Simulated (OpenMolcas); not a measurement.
# Pd⁴⁺ among point charges: CASSCF and CASPT2 levels and susceptibility

Aim: the splitting of the states of Pd⁴⁺ in the field of 6 point charges, its lowest levels with spin-orbit coupling and its magnetic susceptibility.

Method: state-averaged CASSCF and CASPT2, spin-orbit coupling by RASSI with atomic mean-field integrals. Code: OpenMolcas 26.06.

### Step 1. The atom as given

* Species: Pd⁴⁺ (palladium, Z = 46, 42 electrons)
* Basis: ANO-RCC-VTZP [7s6p4d2f1g], 68 functions
* Scalar Hamiltonian: DKH2, point nucleus
* Inactive shells: 1s 2s 2p 3s 3p 3d 4s 4p
* Active space: 6 electrons in 5 orbitals (4d)
* Some configurations of this space: 4d6
* Orbitals: optimised for each spin and parity, averaged over all roots

The outer shells:

4d6
```
4d [↑↓][↑ ][↑ ][↑ ][↑ ]
```

The ion sits among 6 point charges of -1.7 e arranged as an octahedron (Oh), 2.23 Å from the ion.

The work runs as a chain of OpenMolcas steps in one folder; each step below is one input file. Labels, J, g values, rates, χT and fits are worked out afterwards by a script from the matrices that RASSI stores. The input lists half of the charges; inversion (Group=XYZ) makes the rest.

### Step 2. GATEWAY and SEWARD: basis and integrals

a.inp

```
&GATEWAY
Coord
1

Pd 0.0 0.0 0.0
Basis=ANO-RCC-VTZP
Group=XYZ
NoMove
AngMom=0.0 0.0 0.0
AMFI
XField
3 Angstrom 0
2.230000 0.000000 0.000000 -1.700000
0.000000 2.230000 0.000000 -1.700000
0.000000 0.000000 2.230000 -1.700000
&SEWARD
```

Started as:

```bash
OMP_NUM_THREADS=1 MOLCAS_MEM=1689 MOLCAS_PROJECT=a pymolcas a.inp > a.log
```

Log:

```text
Basis set label: PD.ANO-RCC...7S6P4D2F1G.

      Electronic valence basis set:
      ------------------
      Associated Effective Charge  46.000000 au
      Associated Actual Charge     46.000000 au
      Nuclear Model: Point charge

      Shell  nPrim  nBasis  Cartesian Spherical Contaminant
         s      21       7        X
         p      18       6        X
         d      13       4                 X
         f       6       2                 X
         g       4       1                 X
                  Relativistic Douglas-Kroll-Hess integrals:
                    - DKH order of Hamiltonian: 2
                    - DKH order of Properties : 0
                  Atomic mean-field integrals
```

### Step 3. Reference wave functions, quintets of even parity, 5 roots

a.inp

```
&RASSCF
FileOrb=start.orb
Symmetry=1
Spin=5
nActEl=6 0 0
Inactive=9 9
Ras2=5 0
CIRoot=5 5 1
SDav=5
CIMx=300
Iter=120 100
PrWF=0.3
OrbListing=Nothing
MaxOrb=0
>>> COPY $Project.JobIph JOB001
```

start.orb holds the contracted functions of the basis, ordered by shell, or the orbitals of the step before.

Log, cut to the lines that bear on the results:

```text
[...]
      Number of active orbitals                  5
[...]
      Spin quantum number                      2.0
[...]
      Active orbitals                            5   0
[...]
      Number of CSFs                             5
      Number of root(s) required                 5
[...]
      Convergence after  8 iterations
[...]
      Natural orbitals and occupation numbers for root  1
      sym 1:   1.000000   1.000000   1.000000   2.000000   1.000000
      Natural orbitals and occupation numbers for root  2
      sym 1:   2.000000   1.000000   1.000000   1.000000   1.000000
      Natural orbitals and occupation numbers for root  3
      sym 1:   1.000000   2.000000   1.000000   1.000000   1.000000
::    RASSCF root number  1 Total energy:  -5047.87849057
::    RASSCF root number  2 Total energy:  -5047.87849057
::    RASSCF root number  3 Total energy:  -5047.87849057
::    RASSCF root number  4 Total energy:  -5047.86523977
::    RASSCF root number  5 Total energy:  -5047.86523977
```

### Step 4. Reference wave functions, triplets of even parity, 45 roots

a.inp

```
&RASSCF
FileOrb=start.orb
Symmetry=1
Spin=3
nActEl=6 0 0
Inactive=9 9
Ras2=5 0
CIRoot=45 45 1
SDav=45
CIMx=300
Iter=120 100
PrWF=0.3
OrbListing=Nothing
MaxOrb=0
>>> COPY $Project.JobIph JOB002
```

Log, cut to the lines that bear on the results:

```text
[...]
      Number of active orbitals                  5
[...]
      Spin quantum number                      1.0
[...]
      Active orbitals                            5   0
[...]
      Number of CSFs                            45
      Number of root(s) required                45
[...]
      Convergence after  7 iterations
[...]
      Natural orbitals and occupation numbers for root  1
      sym 1:   0.845305   1.620042   1.777191   1.294707   0.462754
      Natural orbitals and occupation numbers for root  2
      sym 1:   1.777031   1.310947   0.825956   1.604833   0.481233
      Natural orbitals and occupation numbers for root  3
      sym 1:   1.166054   1.748502   0.295759   1.770360   1.019325
::    RASSCF root number  1 Total energy:  -5047.78791419
::    RASSCF root number  2 Total energy:  -5047.78791419
::    RASSCF root number  3 Total energy:  -5047.78791419
[...]
::    RASSCF root number 27 Total energy:  -5047.74573540
::    RASSCF root number 28 Total energy:  -5047.74400556
::    RASSCF root number 29 Total energy:  -5047.74400556
::    RASSCF root number 30 Total energy:  -5047.74400556
```

### Step 5. CASSCF: singlets of even parity, 50 roots

a.inp

```
&RASSCF
FileOrb=start.orb
Symmetry=1
Spin=1
nActEl=6 0 0
Inactive=9 9
Ras2=5 0
CIRoot=50 50 1
SDav=50
CIMx=300
Iter=120 100
PrWF=0.3
OrbListing=Nothing
MaxOrb=0
>>> COPY $Project.JobIph JOB003
```

Log, cut to the lines that bear on the results:

```text
[...]
      Number of active orbitals                  5
[...]
      Spin quantum number                      0.0
[...]
      Active orbitals                            5   0
[...]
      Number of CSFs                            50
      Number of root(s) required                50
[...]
      Convergence after  7 iterations
[...]
      Natural orbitals and occupation numbers for root  1
      sym 1:   0.176705   1.882197   0.176705   1.882197   1.882197
      Natural orbitals and occupation numbers for root  2
      sym 1:   0.969654   1.916694   0.196947   1.883325   1.033379
      Natural orbitals and occupation numbers for root  3
      sym 1:   1.002119   0.998310   0.168300   1.916609   1.914662
::    RASSCF root number  1 Total energy:  -5047.75045686
::    RASSCF root number  2 Total energy:  -5047.74241907
::    RASSCF root number  3 Total energy:  -5047.74241907
[...]
::    RASSCF root number 27 Total energy:  -5047.67758639
::    RASSCF root number 28 Total energy:  -5047.67758639
::    RASSCF root number 29 Total energy:  -5047.66066512
::    RASSCF root number 30 Total energy:  -5047.65761360
```

### Step 6. RASSI: spin-orbit coupling between the states

a.inp

```
&RASSI
NrOfJobIphs=3 5 45 50
1 2 3 4 5
1 2 3 4 5 6 7 8 9 10 11 12 13 14 15 16 17 18 19 20 21 22 23 24 25 26 27
28 29 30 31 32 33 34 35 36 37 38 39 40 41 42 43 44 45
1 2 3 4 5 6 7 8 9 10 11 12 13 14 15 16 17 18 19 20 21 22 23 24 25 26 27
28 29 30 31 32 33 34 35 36 37 38 39 40 41 42 43 44 45 46 47 48 49 50
IphNames
JOB001
JOB002
JOB003
EJob
SpinOrbit
DIPRint=1.0
SOCoupling=1000.0
Subsets=2
Property=9
'ANGMOM' 1 'ANGMOM' 2 'ANGMOM' 3 'MLTPL  1' 1 'MLTPL  1' 2 'MLTPL  1' 3
'AMFI' 1 'AMFI' 2 'AMFI' 3
SOProperty=3
'ANGMOM' 1 'ANGMOM' 2 'ANGMOM' 3
```

Started as:

```bash
OMP_NUM_THREADS=1 MOLCAS_MEM=1689 MOLCAS_PROJECT=a pymolcas a.inp > a.log
```

Log:

```text
SPIN-FREE ENERGIES:
  (Shifted by EMIN (a.u.) =      -5047.8784905747)

 SF State       Relative EMIN(au)   Rel lowest level(eV)    D:o, cm**(-1)      L_eff

     1             0.0000000000        0.0000000000              0.0000         2.0
     2             0.0000000000        0.0000000000              0.0000         2.0
     3             0.0000000000        0.0000000000              0.0000         2.0
     4             0.0132508068        0.3605728213           2908.2159         2.0
     5             0.0132508068        0.3605728213           2908.2159         2.0
     6             0.0905763895        2.4647091200          19879.2197         4.5
     7             0.0905763895        2.4647091200          19879.2197         4.5
     8             0.0905763895        2.4647091200          19879.2197         4.5
     9             0.0956135304        2.6017767066          20984.7443         4.8
    10             0.0956135304        2.6017767066          20984.7443         4.8
    11             0.0956135304        2.6017767066          20984.7443         4.8
    12             0.1009350144        2.7465816620          22152.6751         4.5
    13             0.1009350144        2.7465816620          22152.6751         4.5
    14             0.1009350144        2.7465816620          22152.6751         4.5
    15             0.1052223451        2.8632458748          23093.6354         4.9
    16             0.1052223451        2.8632458748          23093.6354         4.9
    17             0.1118994098        3.0449380600          24559.0817         2.7
    18             0.1118994098        3.0449380600          24559.0817         2.7
    19             0.1118994098        3.0449380600          24559.0817         2.7
    20             0.1135765239        3.0905746592          24927.1657         3.7
    21             0.1135765239        3.0905746592          24927.1657         3.7
    22             0.1135765239        3.0905746592          24927.1657         3.7
    23             0.1195159096        3.2521935787          26230.7102         3.8
    24             0.1195159096        3.2521935787          26230.7102         3.8
    25             0.1195159096        3.2521935787          26230.7102         3.8
    26             0.1206033225        3.2817835921          26469.3698         3.0
    27             0.1219711985        3.3190053930          26769.5838         3.5
    28             0.1219711985        3.3190053930          26769.5838         3.5
    29             0.1219711985        3.3190053930          26769.5838         3.5
    30             0.1265568082        3.4437861911          27776.0088         4.0
    31             0.1265568082        3.4437861911          27776.0088         4.0
    51             0.1280337166        3.4839749152          28100.1528         5.2
    32             0.1327551768        3.6124523919          29136.3935         4.0
    34             0.1344850193        3.6595238056          29516.0500         3.6
    35             0.1344850193        3.6595238056          29516.0500         3.6
    33             0.1344850193        3.6595238056          29516.0500         3.6
    52             0.1360715066        3.7026943240          29864.2438         5.6
    53             0.1360715066        3.7026943240          29864.2438         5.6
    54             0.1360715066        3.7026943240          29864.2438         5.6
    55             0.1436045729        3.9076795010          31517.5607         6.0
Eigenvalues of complex Hamiltonian:
   -----------------------------------
  (Shifted by EMIN (a.u.) =      -5047.8784905747)

 SO State       Relative EMIN(au)   Rel lowest level(eV)    D:o, cm**(-1)     J-value

     1            -0.0090074524        0.0000000000              0.0000         3.1
     2            -0.0090074524        0.0000000000              0.0000         3.1
     3            -0.0090074524        0.0000000000              0.0000         3.2
     4            -0.0071226047        0.0512893185            413.6763         3.2
     5            -0.0071226047        0.0512893185            413.6763         2.9
     6            -0.0064788222        0.0688075328            554.9702         3.5
     7            -0.0064788222        0.0688075328            554.9702         1.8
     8            -0.0064788222        0.0688075328            554.9702         3.5
     9            -0.0049223848        0.1111603508            896.5687         3.0
    10            -0.0000358304        0.2441302723           1969.0434         2.8
    11            -0.0000358304        0.2441302723           1969.0434         2.0
    12            -0.0000358304        0.2441302723           1969.0434         2.0
    13             0.0015403408        0.2870200755           2314.9730         2.1
    14             0.0015403408        0.2870200755           2314.9730         1.9
    15             0.0015403408        0.2870200755           2314.9730         2.1
    16             0.0119322416        0.5697981015           4595.7316         2.4
    17             0.0130105906        0.5991414719           4832.4019         1.8
    18             0.0130105906        0.5991414719           4832.4019         2.1
    19             0.0130105906        0.5991414719           4832.4019         2.1
    20             0.0138106221        0.6209114388           5007.9885         1.4
    21             0.0138106221        0.6209114387           5007.9885         2.1
    22             0.0154101356        0.6644364179           5359.0411         1.3
    23             0.0154101356        0.6644364179           5359.0411         1.3
    24             0.0154101356        0.6644364179           5359.0411         1.2
    25             0.0166038718        0.6969196348           5621.0359         0.8
    26             0.0832628000        2.5108014761          20250.9796         3.4
    27             0.0835363566        2.5182453303          20311.0184         4.5
    28             0.0835363566        2.5182453303          20311.0184         3.1
    29             0.0849328592        2.5562461037          20617.5153         4.5
    30             0.0849328592        2.5562461037          20617.5153         2.6
    31             0.0849328592        2.5562461037          20617.5153         4.5
    32             0.0876721623        2.6307863363          21218.7228         4.0
    33             0.0876721623        2.6307863364          21218.7228         4.0
    34             0.0876721623        2.6307863363          21218.7228         3.1
    35             0.0905285228        2.7085118652          21845.6215         4.7
    36             0.0910577515        2.7229129121          21961.7737         3.7
    37             0.0910577515        2.7229129121          21961.7737         3.7
    38             0.0910577515        2.7229129121          21961.7737         3.3
    39             0.0916926779        2.7401901412          22101.1240         4.0
    40             0.0916926779        2.7401901412          22101.1240         4.4
    41             0.0916926779        2.7401901412          22101.1240         4.4
Weights of the five most important spin-orbit-free states for each spin-orbit state.

 SO State  Total energy (au)           Spin-free states, spin, and weights
 -------------------------------------------------------------------------------------------------------
    1        -0.009007       3 2.0  0.3182    2 2.0  0.3145    1 2.0  0.3069    4 2.0  0.0251    5 2.0  0.0188
    2        -0.009007       2 2.0  0.3198    3 2.0  0.3186    1 2.0  0.3011    4 2.0  0.0243    5 2.0  0.0196
    3        -0.009007       1 2.0  0.3315    2 2.0  0.3052    3 2.0  0.3028    5 2.0  0.0275    4 2.0  0.0165
    4        -0.007123       3 2.0  0.5395    2 2.0  0.1657    1 2.0  0.1413    5 2.0  0.0669    4 2.0  0.0669
    5        -0.007123       1 2.0  0.4231    2 2.0  0.3986    4 2.0  0.0669    5 2.0  0.0669    3 2.0  0.0249
    6        -0.006479       3 2.0  0.7408    5 2.0  0.1182    1 2.0  0.0665    4 2.0  0.0395    2 2.0  0.0160
    7        -0.006479       2 2.0  0.7723    4 2.0  0.1546    1 2.0  0.0351    3 2.0  0.0159    5 2.0  0.0030
    8        -0.006479       1 2.0  0.7217    5 2.0  0.1153    3 2.0  0.0666    4 2.0  0.0424    2 2.0  0.0350
    9        -0.004922       1 2.0  0.2338    2 2.0  0.2338    3 2.0  0.2338    4 2.0  0.1380    5 2.0  0.1380
   10        -0.000036       3 2.0  0.4578    1 2.0  0.4577    4 2.0  0.0692    2 2.0  0.0036   39 1.0  0.0010
   11        -0.000036       2 2.0  0.4574    3 2.0  0.3020    1 2.0  0.1596    5 2.0  0.0520    4 2.0  0.0175
   12        -0.000036       2 2.0  0.4580    1 2.0  0.3018    3 2.0  0.1592    5 2.0  0.0520    4 2.0  0.0175
```

These steps took 39 s in all on 1 thread of Arm Neoverse N1, shared host.

Spin-free states, with their symmetry labels:

```
state  degeneracy  E (cm-1)  free-ion L (%)
  5T2           3         0         D (100)
   5E           2      2908         D (100)
  3T1           3     19879          H (78)
  3T2           3     20985          H (90)
  3T1           3     22153          H (70)
   3E           2     23094          H (94)
  3T1           3     24559          P (68)
  3T2           3     24927          G (53)
  3T1           3     26231          F (49)
  3A2           1     26469         F (100)
  3T2           3     26770          F (53)
   3E           2     27776          G (93)
  1A1           1     28100          I (58)
  3A1           1     29136         G (100)
  3T1           3     29516          G (66)
  1T1           3     29864          I (75)
  1T2           3     31518          I (97)
   1E           2     33123          G (53)
  1A1           1     33767          G (50)
  1A2           1     33772          I (99)
  1T2           3     33979          I (89)
  3T2           3     34125          D (98)
  1T1           3     34607          G (74)
   1E           2     35718          I (52)
```

With spin-orbit coupling:

```tsv
E (cm-1)	Degeneracy	Label	2S+1
0.0	3	T2	5
413.7	2	E	5
555.0	3	T1	5
896.6	1	A1	5
1969	3	T1	5
2315	3	T2	5
4596	1	A2	5
4832	3	T2	5
5008	2	E	5
5359	3	T1	5
5621	1	A1	5
20251	1	A1	3
20311	2	E	3
20618	3	T2	3
21219	3	T1	3
21846	1	A2	3
21962	3	T1	3
22101	3	T2	3
22462	2	E	3
22691	2	E	3
23221	3	T1	3
23238	3	T2	3
23631	1	A1	3
23754	3	T1	3
```

The table of states holds 24 of 43 computed; the rest, higher up, is left out.

Powder χT (cm³ K/mol): 3.56 at 2 K, 3.58 at 5 K, 3.61 at 10 K, 3.66 at 20 K, 3.83 at 50 K, 4.10 at 100 K, 4.35 at 150 K, 4.56 at 200 K, 4.71 at 250 K, 4.82 at 300 K.

A ligand-field fit to the states below 45000 cm-1 gives 10Dq = 2798 cm-1, B = 1040 cm-1 and C = 4222 cm-1 (C/B = 4.06), with a deviation of 32 cm-1.

[end of part 1 of 2]
